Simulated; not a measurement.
**CdO2: magnetic order and moments**

Aim, for CdO2: find which magnetic order is lowest.

Program: an electronic-structure code. Level of theory: DFT PBE, scalar-relativistic, plane waves, PAW for the base; runs at other levels say so in their headings and inputs. These are calculated values, not measurements.

1 further run of the same task is left out (it didn't finish).

### Step 1. The starting structure

The structure is trigonal, space group P-3m1 (No. 164). The conventional cell has a = 3.476 Å, b = 3.476 Å, c = 4.148 Å, α = 90.00°, β = 90.00°, γ = 120.00°. Cd (site symmetry -3m) has 6 O at 2.25 Å as nearest neighbours. O (site symmetry 3m) is surrounded by 3 Cd at 2.25 Å.

Coordinates:

```
CELL_PARAMETERS angstrom
3.47623 0.00000 0.00000
-1.73811 3.01050 0.00000
0.00000 0.00000 4.14808
ATOMIC_POSITIONS crystal
Cd 0.00000 0.00000 0.00000
O 0.66667 0.33333 0.75578
O 0.33333 0.66667 0.24422
```

Source of the structure: the Materials Project (structure only). It is taken as it stands there.

### Step 2. The base run, which the others are set against

Input file input.yaml:

```yaml
crystal:
  lattice:
    - [3.4762295762, 0.0, 0.0]
    - [-1.7381147881, 3.0105031223, 0.0]
    - [0.0, 0.0, 4.148076]
  atoms:
    - { symbol: Cd, position: [0.0, 0.0, 0.0], spin: 0.17 }
    - { symbol: O, position: [0.66666667, 0.33333333, 0.755781], spin: 0.99 }
    - { symbol: O, position: [0.33333333, 0.66666667, 0.244219], spin: 0.99 }
basis:
  ecutwfc: 420
kpoints:
  mp_grid: { grid: [12, 12, 10] }
hamiltonian:
  xc: pbe
scf:
  occupations: { method: gaussian, width: 0.1 }
output:
  forces: true
  stress: true
  eigenvalues: true
  populations: true
magnetization:
  spin_polarized: true
```

It was run beforehand and gave: -3128.1314 eV/atom at zero smearing, pressure -1.65 GPa, largest force 0.151 eV/Å, no gap on the mesh, site moments Cd +0.15, O +0.90 (×2) μB, in 11 SCF cycles and 16 s.

### Step 3. Magnetic start with r2SCAN: no spin polarisation

Input file input.yaml:

```yaml
crystal:
  lattice:
    - [3.4762295762, 0.0, 0.0]
    - [-1.7381147881, 3.0105031223, 0.0]
    - [0.0, 0.0, 4.148076]
  atoms:
    - { symbol: Cd, position: [0.0, 0.0, 0.0] }
    - { symbol: O, position: [0.6666666667, 0.3333333333, 0.755781] }
    - { symbol: O, position: [0.3333333333, 0.6666666667, 0.244219] }
basis:
  ecutwfc: 500
kpoints:
  mp_grid: { grid: [12, 12, 10] }
hamiltonian:
  xc: r2scan
scf:
  occupations: { method: gaussian, width: 0.1 }
  lower_state_search: "off"
output:
  forces: true
  stress: true
  eigenvalues: true
  write_density: true
  write_potential: true
  elf: true
  volumetric_format: npy
```

Launch:

```bash
dft run input.yaml --threads 1 --pin off --max-ram 2560MiB --backend cpu --events-out ev --progress --plain --runs-dir out
```

What it wrote (excerpt; [...] marks lines left out):

```text
Warning: RAYON_NUM_THREADS=1 ignored (pool sized by the plan → 1); use --threads N
[...]
Pseudopotentials: kind: paw
Pseudopotential: Cd, paw, valence charge 20, recommended cutoff 500 eV (meta_gga), Cd.paw
Pseudopotential: O, paw, valence charge 6, recommended cutoff 500 eV (meta_gga), O.paw
Functional definition: r2SCAN
[...]
Crystal: 3 atoms, lattice volume = 43.410 Å³
Basis set: ecut = 500 eV, 1131 PW (Γ), exchange–correlation on 108×108×128 points (64 copies of the dense FFT grid, shifted against one another)
Bands: 20, of which v1, the nominal top of the filled ones, is band 16 counted from 1 (15 counted from 0)
Symmetry: 12 space group operations
Space group: P-3m1 (ITA 164), of the structure as read, at distance tolerance 3.5e-5 Å
k-points: 162 of 1440
[...]
SCF iter   1: F=-9399.839496 eV  HF=-9399.826930 eV  |F-HF|=1.26e-2  |Δ(HF+E_count)|=         —  Δρ=9.42e-3  dr2=2.27e-2  dr2_τ=4.74e-2  ethr=1.77e-3  ⟨swp⟩=5.3  Hψ=14174  notcnv=0
[...]
SCF iter   7: F=-9399.845971 eV  HF=-9399.845971 eV  |F-HF|=8.51e-9  |Δ(HF+E_count)|=   1.78e-7  Δρ=1.35e-5  dr2=4.05e-8  dr2_τ=4.58e-9  ethr=3.13e-10  ⟨swp⟩=5.9  Hψ=19599  notcnv=0
[...]
SCF converged after 7 iterations
Free energy (F): -9399.845971 eV
[...]
E sigma→0 (E₀):  -9399.833614 eV
Entropy (-TS):   -0.024713 eV (-8.238 meV/atom)
Fermi energy:    5.965685 eV
[...]
--- Forces (eV/Å), atoms counted from 1 ---
  atom   1  Cd     0.00000000     0.00000000     0.00000000
  atom   2  O      0.00000000     0.00000000     0.24808332
  atom   3  O     -0.00000000    -0.00000000    -0.24808332
[...]
--- Stress (GPa, compression-positive) ---
      -10.155554       0.000000      -0.000000
        0.000000     -10.155554      -0.000000
       -0.000000      -0.000000      -9.186082
  P = ⅓ Tr σ = -9.8324 GPa (-98.324 kbar)
--- Band table (eV; the first three rows and the last of 162) ---
  k-point 0: bands = ["-97.2890", "-57.4414", "-57.4275", "-57.4275", "-12.1865", "-10.8359", "-1.4522", "-1.4522", "-1.1095", "-0.5121", "-0.5121", "3.7695", "5.0091", "5.0091", "5.8861", "5.8861", "5.9911", "9.8363", "15.1536", "20.5432"]
[...]
```

It took 24 s on 1 thread of Arm Neoverse V2, shared host; peak memory 0.49 GiB.

Density in a lattice plane of the grid's cell (edges 3.48 and 4.15 Å, at 0.000 of the third edge), which holds Cd.

Ten even steps from '0' (0.02 e/Å³) to '9' (26.45 e/Å³):
```
87521000000000001257
44210000000000000124
21100000000000000011
00000000000000000000
00000000000000000000
00000000000000000000
00000000000000000000
00000000000000000000
00000000000000000000
00000000000000000000
00000000000000000000
00000000000000000000
00000000000000000000
00000000000000000000
00000000000000000000
00000000000000000000
21100000000000000011
44210000000000000124
87521000000000001257
98631000000000001368
```
Columns run along the first of these edges and rows up along the second, over one cell in 20 and 20 even steps from the bottom left corner. Atoms in the plane (fractional): Cd at (0.00, 0.00).

ELF in the same plane.

Ten even steps from '0' (0.01) to '9' (0.92):
```
98754210000000124578
76553211112111123556
55432111233321112345
43321112345432111233
22110112455542111112
11100113455543110011
00000012334332100000
00000001122211000000
00000000000000000000
00000000000000000000
00000000000000000000
00000001122211000000
00000012334332100000
11100113455543110011
22111112455542110112
43321112345432111233
55432111233321112345
76553211112111123556
98754210000000124578
99764310000000134679
```
Columns run along the first of these edges and rows up along the second, over one cell in 20 and 20 even steps from the bottom left corner. Atoms in the plane (fractional): Cd at (0.00, 0.00).

Both are smooth fields of the valence electrons: close to the nuclei they are not physical.

The highest ELF values outside the cores: 0.85 in the shell around O, 0.6 Å from O.

Read-out: -3133.2779 eV/atom at zero smearing, pressure -9.83 GPa, largest force 0.248 eV/Å and no gap on the mesh.

### Step 4. Start: ferromagnetic, with r2SCAN

Input file input.yaml:

```yaml
crystal:
  lattice:
    - [3.4762295762, 0.0, 0.0]
    - [-1.7381147881, 3.0105031223, 0.0]
    - [0.0, 0.0, 4.148076]
  atoms:
    - { symbol: Cd, position: [0.0, 0.0, 0.0] }
    - { symbol: O, position: [0.6666666667, 0.3333333333, 0.755781], spin: 1.0 }
    - { symbol: O, position: [0.3333333333, 0.6666666667, 0.244219], spin: 1.0 }
basis:
  ecutwfc: 500
kpoints:
  mp_grid: { grid: [12, 12, 10] }
hamiltonian:
  xc: r2scan
scf:
  occupations: { method: gaussian, width: 0.1 }
  lower_state_search: "off"
output:
  forces: true
  stress: true
  eigenvalues: true
  populations: true
magnetization:
  spin_polarized: true
```

Launch:

```bash
dft run input.yaml --threads 1 --pin off --max-ram 2560MiB --backend cpu --events-out ev --progress --plain --runs-dir out
```

What it wrote:

```text
Warning: RAYON_NUM_THREADS=1 ignored (pool sized by the plan → 1); use --threads N
Engine: dft, aarch64-unknown-linux-gnu
[... 4 set-up lines as earlier in the session ...]
  parameter k0 = 0.174
  parameter k1 = 0.065
  parameter a1 = 4.9479
  exchange = r2scan_x(k0 = k0, k1 = k1, a1 = a1)
  correlation = r2scan_c
Crystal: 3 atoms, lattice volume = 43.410 Å³
Basis set: ecut = 500 eV, 1131 PW (Γ), exchange–correlation on 108×108×128 points (64 copies of the dense FFT grid, shifted against one another)
Bands: 21, of which v1, the nominal top of the filled ones, is band 16 counted from 1 (15 counted from 0)
[... 2 set-up lines as earlier in the session ...]
Magnetic group: BNS 164.85 (UNI 1315), of the structure as read, at distance tolerance 3.5e-5 Å
k-points: 162 of 1440
Non-local potential: Cd, projectors of the file, l = 0: 3, l = 1: 2, l = 2: 2, l = 3: 1
Non-local potential: O, projectors of the file, l = 0: 2, l = 1: 2, l = 2: 1
PAW form: soft (Blöchl's): semilocal exchange-correlation on the pseudo side does not see the compensation charge
PAW frozen core: Cd, regenerated for the run's functional (the file was generated under x = pbe(κ = 0.804, μ = 0.2195149727645171), c = pbe(β = 0.06672455060314922))
PAW frozen core: O, regenerated for the run's functional (the file was generated under x = pbe(κ = 0.804, μ = 0.2195149727645171), c = pbe(β = 0.06672455060314922))
PAW one-centre angular grid: Cd, 590 points (default); XC on 160 Gauss nodes
PAW one-centre angular grid: O, 302 points (default); XC on 160 Gauss nodes
Initial density: superposition of atomic densities (chi_scale 0.1, normalization cell, long waves kept (reshape's long-wave potential 0.04 eV rms))
Starting moments: Σ|m| = 2 μB on 2 of 3 sites
Initial wavefunctions: pseudopotential atomic-orbital guess
Functional: x = r2scan, c = r2scan; τ floored in thin density (d = 2e-4 eV/Å³)
SCF iter   1: F=-9397.646020 eV  HF=-9401.732230 eV  |F-HF|=4.09e0  |Δ(HF+E_count)|=         —  Δρ=5.82e-2 (↑5.30e-2 ↓5.82e-2)  dr2=4.70e0  dr2_τ=2.90e-2  dr2_m=7.51e-2  M=2.000 μB ∫|m|=2.147 μB  β_m=1.00  ethr=3.10e-3  ⟨swp⟩=5.0  Hψ=30068  notcnv=0
preconditioner: auto → Kerker (q_TF=auto, 2.593 Å⁻¹)  [metal: Δε(μ)=0.003 eV  Ē_g=16.075 eV  σ=0.100 eV  W_gap=0.02  n_scr=20 (ndim 8)  ℏωp=27.6 eV  f_vac=0.053  D(μ)=1.09/eV (n_scr^D=8)]
spin=Collinear: Kerker preconditioning applied to the charge; magnetization (m = ρ↑ − ρ↓) channel mixes plain (no charge-response kernel on spin).
SCF iter   2: F=-9399.460724 eV  HF=-9400.857974 eV  |F-HF|=1.40e0  |Δ(HF+E_count)|=   8.74e-1  Δρ=3.27e-2 (↑3.08e-2 ↓3.27e-2)  dr2=1.77e0  dr2_τ=2.19e-2  dr2_m=1.22e-2  M=2.000 μB ∫|m|=2.218 μB  β_m=1.00  ethr=3.10e-3  ⟨swp⟩=2.2  Hψ=15570  notcnv=0  defer=155  κ⁻¹=1.0e0(r=1)
SCF iter   3: F=-9400.431312 eV  HF=-9400.424780 eV  |F-HF|=6.53e-3  |Δ(HF+E_count)|=   4.33e-1  Δρ=1.22e-2 (↑1.22e-2 ↓1.21e-2)  dr2=1.75e-1  dr2_τ=8.09e-3  dr2_m=6.56e-3  M=2.000 μB ∫|m|=2.229 μB  β_m=0.30  ethr=3.10e-3  ⟨swp⟩=3.0  Hψ=13589  notcnv=0  defer=155  κ⁻¹=6.8e-3(r=2)
SCF iter   4: F=-9400.452310 eV  HF=-9400.452230 eV  |F-HF|=7.95e-5  |Δ(HF+E_count)|=   2.75e-2  Δρ=5.60e-3 (↑5.60e-3 ↓5.34e-3)  dr2=5.89e-2  dr2_τ=5.51e-4  dr2_m=3.80e-3  M=2.000 μB ∫|m|=2.230 μB  β_m=0.30  ethr=5.47e-4  ⟨swp⟩=2.8  Hψ=16518  notcnv=0  defer=171  κ⁻¹=9.8e-4(r=3)
SCF iter   5: F=-9400.471410 eV  HF=-9400.455630 eV  |F-HF|=1.58e-2  |Δ(HF+E_count)|=   3.40e-3  Δρ=5.99e-3 (↑3.45e-3 ↓5.99e-3)  dr2=1.54e-2  dr2_τ=4.61e-4  dr2_m=4.44e-3  M=2.000 μB ∫|m|=2.229 μB  β_m=0.30  ethr=1.84e-4  ⟨swp⟩=2.1  Hψ=12593  notcnv=0  defer=171  κ⁻¹=3.9e-4(r=4)
SCF iter   6: F=-9400.473891 eV  HF=-9400.467043 eV  |F-HF|=6.85e-3  |Δ(HF+E_count)|=   1.14e-2  Δρ=3.46e-3 (↑3.46e-3 ↓2.00e-3)  dr2=2.98e-3  dr2_τ=1.25e-4  dr2_m=2.06e-3  M=2.000 μB ∫|m|=2.234 μB  β_m=1.00  ethr=4.82e-5  ⟨swp⟩=2.2  Hψ=15406  notcnv=0  defer=170  κ⁻¹=6.9e-6(r=5)
SCF iter   7: F=-9400.471045 eV  HF=-9400.471968 eV  |F-HF|=9.24e-4  |Δ(HF+E_count)|=   4.92e-3  Δρ=2.64e-3 (↑1.94e-3 ↓2.64e-3)  dr2=7.54e-3  dr2_τ=6.82e-5  dr2_m=2.48e-4  M=2.000 μB ∫|m|=2.239 μB  β_m=0.30  ethr=9.31e-6  ⟨swp⟩=2.0  Hψ=13367  notcnv=0  defer=170  κ⁻¹=3.7e-6(r=6)
SCF iter   8: F=-9400.475657 eV  HF=-9400.472961 eV  |F-HF|=2.70e-3  |Δ(HF+E_count)|=   9.93e-4  Δρ=7.62e-4 (↑5.81e-4 ↓7.62e-4)  dr2=1.69e-4  dr2_τ=2.19e-5  dr2_m=1.12e-4  M=2.000 μB ∫|m|=2.242 μB  β_m=1.00  ethr=9.31e-6  ⟨swp⟩=2.0  Hψ=13293  notcnv=0  defer=169  κ⁻¹=2.0e-6(r=7)
SCF iter   9: F=-9400.475812 eV  HF=-9400.474103 eV  |F-HF|=1.71e-3  |Δ(HF+E_count)|=   1.14e-3  Δρ=3.35e-4 (↑1.92e-4 ↓3.35e-4)  dr2=2.80e-5  dr2_τ=1.22e-6  dr2_m=2.09e-5  M=2.000 μB ∫|m|=2.246 μB  β_m=1.00  ethr=5.30e-7  ⟨swp⟩=2.0  Hψ=14362  notcnv=0  defer=169  κ⁻¹=2.2e-7(r=8)
SCF iter  10: F=-9400.475891 eV  HF=-9400.474898 eV  |F-HF|=9.93e-4  |Δ(HF+E_count)|=   7.95e-4  Δρ=2.29e-4 (↑1.36e-4 ↓2.29e-4)  dr2=1.86e-5  dr2_τ=5.01e-7  dr2_m=7.53e-6  M=2.000 μB ∫|m|=2.248 μB  β_m=1.20  ethr=8.74e-8  ⟨swp⟩=2.3  Hψ=10678  notcnv=0  defer=169
Mixer restart at iter 10: flushing history
spin-set hold released at iteration 10 (site moments contracting): the magnetisation degrees of freedom join the quasi-Newton model from the next iteration; the mixer history was flushed
SCF iter  11: F=-9400.475936 eV  HF=-9400.475360 eV  |F-HF|=5.77e-4  |Δ(HF+E_count)|=   4.62e-4  Δρ=1.94e-4 (↑1.02e-4 ↓1.94e-4)  dr2=1.69e-5  dr2_τ=2.17e-7  dr2_m=1.99e-6  M=2.000 μB ∫|m|=2.249 μB  β_m=1.20  ethr=5.81e-8  ⟨swp⟩=2.0  Hψ=11317  notcnv=0  defer=169  κ⁻¹=1.0e0(r=1)
SCF iter  12: F=-9400.475969 eV  HF=-9400.475739 eV  |F-HF|=2.30e-4  |Δ(HF+E_count)|=   3.79e-4  Δρ=1.70e-4 (↑1.10e-4 ↓1.70e-4)  dr2=1.51e-5  dr2_τ=8.49e-8  dr2_m=5.86e-7  M=2.000 μB ∫|m|=2.251 μB  β_m=1.20  ethr=5.28e-8  ⟨swp⟩=2.0  Hψ=11264  notcnv=0  defer=169  κ⁻¹=3.3e-2(r=2)
SCF iter  13: F=-9400.475988 eV  HF=-9400.475947 eV  |F-HF|=4.19e-5  |Δ(HF+E_count)|=   2.08e-4  Δρ=6.57e-5 (↑6.23e-5 ↓6.57e-5)  dr2=4.41e-6  dr2_τ=1.67e-8  dr2_m=3.60e-8  M=2.000 μB ∫|m|=2.253 μB  β_m=1.20  ethr=4.71e-8  ⟨swp⟩=2.4  Hψ=11996  notcnv=0  defer=169  κ⁻¹=1.2e-2(r=3)
SCF iter  14: F=-9400.475982 eV  HF=-9400.475865 eV  |F-HF|=1.17e-4  |Δ(HF+E_count)|=   8.12e-5  Δρ=3.42e-5 (↑2.99e-5 ↓3.42e-5)  dr2=9.85e-7  dr2_τ=3.14e-8  dr2_m=1.13e-7  M=2.000 μB ∫|m|=2.253 μB  β_m=1.20  ethr=1.38e-8  ⟨swp⟩=2.0  Hψ=10545  notcnv=0  defer=169  κ⁻¹=7.2e-3(r=4)
SCF iter  15: F=-9400.475990 eV  HF=-9400.475979 eV  |F-HF|=1.11e-5  |Δ(HF+E_count)|=   1.14e-4  Δρ=2.65e-5 (↑1.67e-5 ↓2.65e-5)  dr2=3.95e-7  dr2_τ=8.22e-9  dr2_m=3.87e-8  M=2.000 μB ∫|m|=2.253 μB  β_m=1.20  ethr=3.08e-9  ⟨swp⟩=2.6  Hψ=12165  notcnv=0  defer=169  κ⁻¹=6.5e-3(r=5)
SCF iter  16: F=-9400.475991 eV  HF=-9400.475987 eV  |F-HF|=3.89e-6  |Δ(HF+E_count)|=   8.15e-6  Δρ=1.22e-5 (↑1.22e-5 ↓1.07e-5)  dr2=1.15e-7  dr2_τ=2.77e-9  dr2_m=6.24e-9  M=2.000 μB ∫|m|=2.252 μB  β_m=1.20  ethr=1.23e-9  ⟨swp⟩=2.9  Hψ=12503  notcnv=0  defer=169  κ⁻¹=2.3e-3(r=6)
SCF iter  17: F=-9400.475991 eV  HF=-9400.475988 eV  |F-HF|=3.29e-6  |Δ(HF+E_count)|=   6.27e-7  Δρ=8.45e-6 (↑8.45e-6 ↓5.89e-6)  dr2=6.09e-8  dr2_τ=1.50e-9  dr2_m=2.71e-9  M=2.000 μB ∫|m|=2.252 μB  β_m=1.20  ethr=3.13e-10  ⟨swp⟩=6.3  Hψ=27436  notcnv=0  κ⁻¹=1.6e-3(r=7)
SCF iter  18: F=-9400.475991 eV  HF=-9400.475991 eV  |F-HF|=8.09e-7  |Δ(HF+E_count)|=   2.64e-6  Δρ=3.85e-6 (↑2.83e-6 ↓3.85e-6)  dr2=1.37e-8  dr2_τ=2.81e-10  dr2_m=2.27e-9  M=2.000 μB ∫|m|=2.252 μB  β_m=1.20  ethr=1.90e-10  ⟨swp⟩=5.0  Hψ=25554  notcnv=0  κ⁻¹=4.4e-4(r=8)
SCF iter  19: F=-9400.475991 eV  HF=-9400.475991 eV  |F-HF|=7.06e-8  |Δ(HF+E_count)|=   8.00e-7  Δρ=2.25e-6 (↑1.38e-6 ↓2.25e-6)  dr2=4.53e-9  dr2_τ=6.74e-11  dr2_m=1.76e-10  M=2.000 μB ∫|m|=2.252 μB  ethr=4.27e-11  ⟨swp⟩=4.8  Hψ=24101  notcnv=0
SCF 1 converged in 19 iterations: F = -9400.475991 eV  dr2 = 4.53e-9
this state was not tested for a lower state beside it, because the mixer in use, unlike msr1, does not test its closes by its own steps (another_mixer; see scf.mixing.algorithm and scf.lower_state_search)
SCF converged after 19 iterations
Magnetization: 2.0000 μB (17.0000 up, 15.0000 down)
Absolute magnetization: 2.2525 μB (∫|ρ↑−ρ↓|, with the PAW one-centre terms)
Spin contamination: 0.0281 ħ² per cell (⟨S²⟩ above its minimum at these occupations)
Per-site moments (μB) at R_I (Å): [(0.13752771578346573, 0.9273735163549472), (0.9466038415724923, 0.9273735163549472), (0.9466038415724922, 0.9273735163549472)]
Free energy (F): -9400.475991 eV
Harris-Foulkes:  -9400.475991 eV  (|F-HF|=7.06e-8)
Internal energy: -9400.470116 eV  (E = F + TS)
E sigma→0 (E₀):  -9400.473054 eV
Entropy (-TS):   -0.005876 eV (-1.959 meV/atom)
Fermi energy:    6.525254 eV
--- Per-component energies (eV) ---
  E_band       = -544.594992
  E_kinetic    = 846.192063
  E_local      = -4253.309866  (includes V_loc(G=0)·N_el)
  E_nonlocal   = 132.570095
  E_hartree    = 1891.749719
  E_xc         = -310.904388
  E_vxc        = -451.694274  (∫ρ·V_xc dr)
  E_paw        = -4424.473227  (= ΣΔE_a)
  E_vpaw       = -632.890052  (= ΣTr[D̂ρ^β])
  E_aug_tail   = 0.001818  (compensation charges beyond the density's cutoff)
  E_vtau       = 31.037216  (kinetic-family band-sum trace: ∫τ·v_τ [+ j·A + Jᵃ·Aᵃ] dr)
  E_ewald      = -3281.667676
  E_core_change = -0.628653  (= ΣΔE_core)
  E_smearing   = -0.005876  (= −TS)
  E_closure    = -0.000000  (closes the sum)
  Σ components = -9400.475991   (vs F -9400.475991, Δ=0.00e0)
--- Forces (eV/Å), atoms counted from 1 ---
  atom   1  Cd     0.00000000     0.00000000     0.00000000
  atom   2  O      0.00000000    -0.00000000     0.25657807
  atom   3  O     -0.00000000     0.00000000    -0.25657807
  max |Σ_I F_I| component: 5.26e-31 eV/Å
--- Stress (GPa, compression-positive) ---
       -5.138968      -0.000000      -0.000000
       -0.000000      -5.138968       0.000000
       -0.000000       0.000000      -4.846228
  P = ⅓ Tr σ = -5.0414 GPa (-50.414 kbar)
--- Band table (eV; the first three rows and the last of 324) ---
  k-point 0 ↑: bands = ["-97.0199", "-57.1821", "-57.1821", "-57.1655", "-13.0565", "-11.8324", "-1.3796", "-1.3796", "-1.0258", "-0.2469", "-0.2469", "2.9046", "4.2228", "4.2228", "4.5681", "5.2127", "5.2127", "9.6615", "15.1713", "20.6353", "20.6353"]
  k-point 1 ↑: bands = ["-97.0199", "-57.1821", "-57.1821", "-57.1656", "-13.0332", "-11.8598", "-1.3775", "-1.3775", "-0.9971", "-0.2487", "-0.2487", "2.9105", "4.1969", "4.1969", "4.4610", "5.2416", "5.2416", "9.8135", "15.0516", "20.6516", "20.6516"]
  k-point 2 ↑: bands = ["-97.0198", "-57.1821", "-57.1821", "-57.1656", "-12.9666", "-11.9376", "-1.3721", "-1.3721", "-0.9197", "-0.2534", "-0.2534", "2.9324", "4.1346", "4.1346", "4.1867", "5.3117", "5.3117", "10.2238", "14.6976", "20.7004", "20.7004"]
  k-point 161 ↓: bands = ["-96.8112", "-56.9948", "-56.9655", "-56.9655", "-10.2836", "-10.2836", "-0.5273", "-0.5273", "-0.1224", "0.0181", "0.0181", "3.2909", "4.2173", "4.2173", "4.6136", "7.6156", "7.6156", "15.3064", "16.0848", "18.9051", "18.9051"]
--- Löwdin populations: 3 sites ---
  site symbol       q [e]    m [muB]
     0     Cd     18.4016     0.0483
     1      O      6.7201     1.0026
     2      O      6.7201     1.0026
  spilling = 0.004939 (of n_electrons = 32.000000)
```

It took 71 s on 1 thread of Arm Neoverse V2, shared host; peak memory 0.6 GiB.

Read-out: -3133.4910 eV/atom at zero smearing, pressure -5.04 GPa, largest force 0.257 eV/Å and no gap on the mesh. Site moments in spheres: Cd +0.14, O +0.95 (×2) μB; cell moment 2.00 μB. The log warns that the state wasn't tested for a lower one.

(Part 1 of 2 ends here.)
